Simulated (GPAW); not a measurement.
## Ti3As: relaxation of cell and atoms with PBEsol

The system is Ti3As.

```xyz
8
Lattice="5.0218 0.0000 0.0000 0.0000 5.0218 0.0000 0.0000 0.0000 5.0218" Properties=species:S:1:pos:R:3 pbc="T T T"
As    0.0000    0.0000    0.0000
As    2.5109    2.5109    2.5109
Ti    0.0000    2.5109    3.7663
Ti    0.0000    2.5109    1.2554
Ti    3.7663    0.0000    2.5109
Ti    1.2554    0.0000    2.5109
Ti    2.5109    3.7663    0.0000
Ti    2.5109    1.2554    0.0000
```

The cell comes from a database or a generator and needn't be the stable form of this composition.

```json
{"Program": "GPAW 26.7.0", "Task": "relaxation of cell and atoms", "Functional": "PBEsol", "Potentials or basis": "PAW data sets generated in the run's folder for this functional", "Cutoff": "600 eV", "Basis": "pw", "k mesh": "4 × 4 × 4", "Occupations": "fermi-dirac, width 0.05 eV", "Spin": "no spin polarisation", "Maxiter": "150", "Optimizer": "BFGS", "Fmax": "0.02 eV/Å", "Max steps": "60", "Convergence": "density=1e-05 forces=0.0001"}
```

| Item | Value |
| --- | --- |
| Relaxed volume | 15.23 Å³/atom |
| Relaxed cell | a = 4.957 Å, b = 4.957 Å, c = 4.957 Å, α = 90.00°, β = 90.00°, γ = 90.00° |
| Space group after relaxing (to 0.05 Å) | Pm-3n (No. 223) |
| Energy gained by relaxing | 6.9 meV/atom |
| Ionic steps | 4 |
| Pressure after relaxing | 0.0 GPa |
| Band gap on the k mesh | none (metal or under the smearing width) |

Step by step:
```tsv
step	energy change (eV)	largest force (eV/Å)	pressure (GPa)	volume (Å³)
1	0.0000	0.0000	-5.01	126.64
2	-0.0090	0.0000	-4.69	126.30
3	-0.0548	0.0000	0.22	121.62
4	-0.0551	0.0000	-0.01	121.82
```

Final structure:
```cif
data_structure
_symmetry_space_group_name_H-M 'P 1'
_symmetry_Int_Tables_number 1
_cell_length_a 4.9572
_cell_length_b 4.9572
_cell_length_c 4.9572
_cell_angle_alpha 90.000
_cell_angle_beta 90.000
_cell_angle_gamma 90.000
_cell_volume 121.82
loop_
_atom_site_label
_atom_site_type_symbol
_atom_site_fract_x
_atom_site_fract_y
_atom_site_fract_z
_atom_site_occupancy
As1 As 0.00000 0.00000 0.00000 1
As2 As 0.50000 0.50000 0.50000 1
Ti1 Ti 0.00000 0.50000 0.75000 1
Ti2 Ti 0.00000 0.50000 0.25000 1
Ti3 Ti 0.75000 0.00000 0.50000 1
Ti4 Ti 0.25000 0.00000 0.50000 1
Ti5 Ti 0.50000 0.75000 0.00000 1
Ti6 Ti 0.50000 0.25000 0.00000 1
```

Levels at points of the mesh, in eV from the Fermi level:
```tsv
k point	band 37	band 38	band 39	band 40	band 41	band 42	band 43	band 44	band 45	band 46
(0.00, 0.00, 0.00)	-1.60	-1.56	-0.55	-0.26	-0.26	-0.26	0.43	0.43	0.62	2.56
(0.50, 0.00, 0.00)	-0.75	-0.75	-0.48	-0.48	-0.33	-0.33	-0.17	-0.17	1.75	1.75
(0.50, 0.50, 0.00)	-0.89	-0.33	-0.20	0.35	0.35	0.85	0.85	0.89	0.89	0.96
(0.50, 0.50, 0.50)	-0.95	-0.95	0.46	0.46	0.46	0.46	0.46	0.46	0.46	0.46
```

It took 4.9 min on 1 thread of Arm Neoverse V1, on a shared host, peak memory 0.34 GiB.

Caveat: the real-space grid changes only in steps as the cell moves.
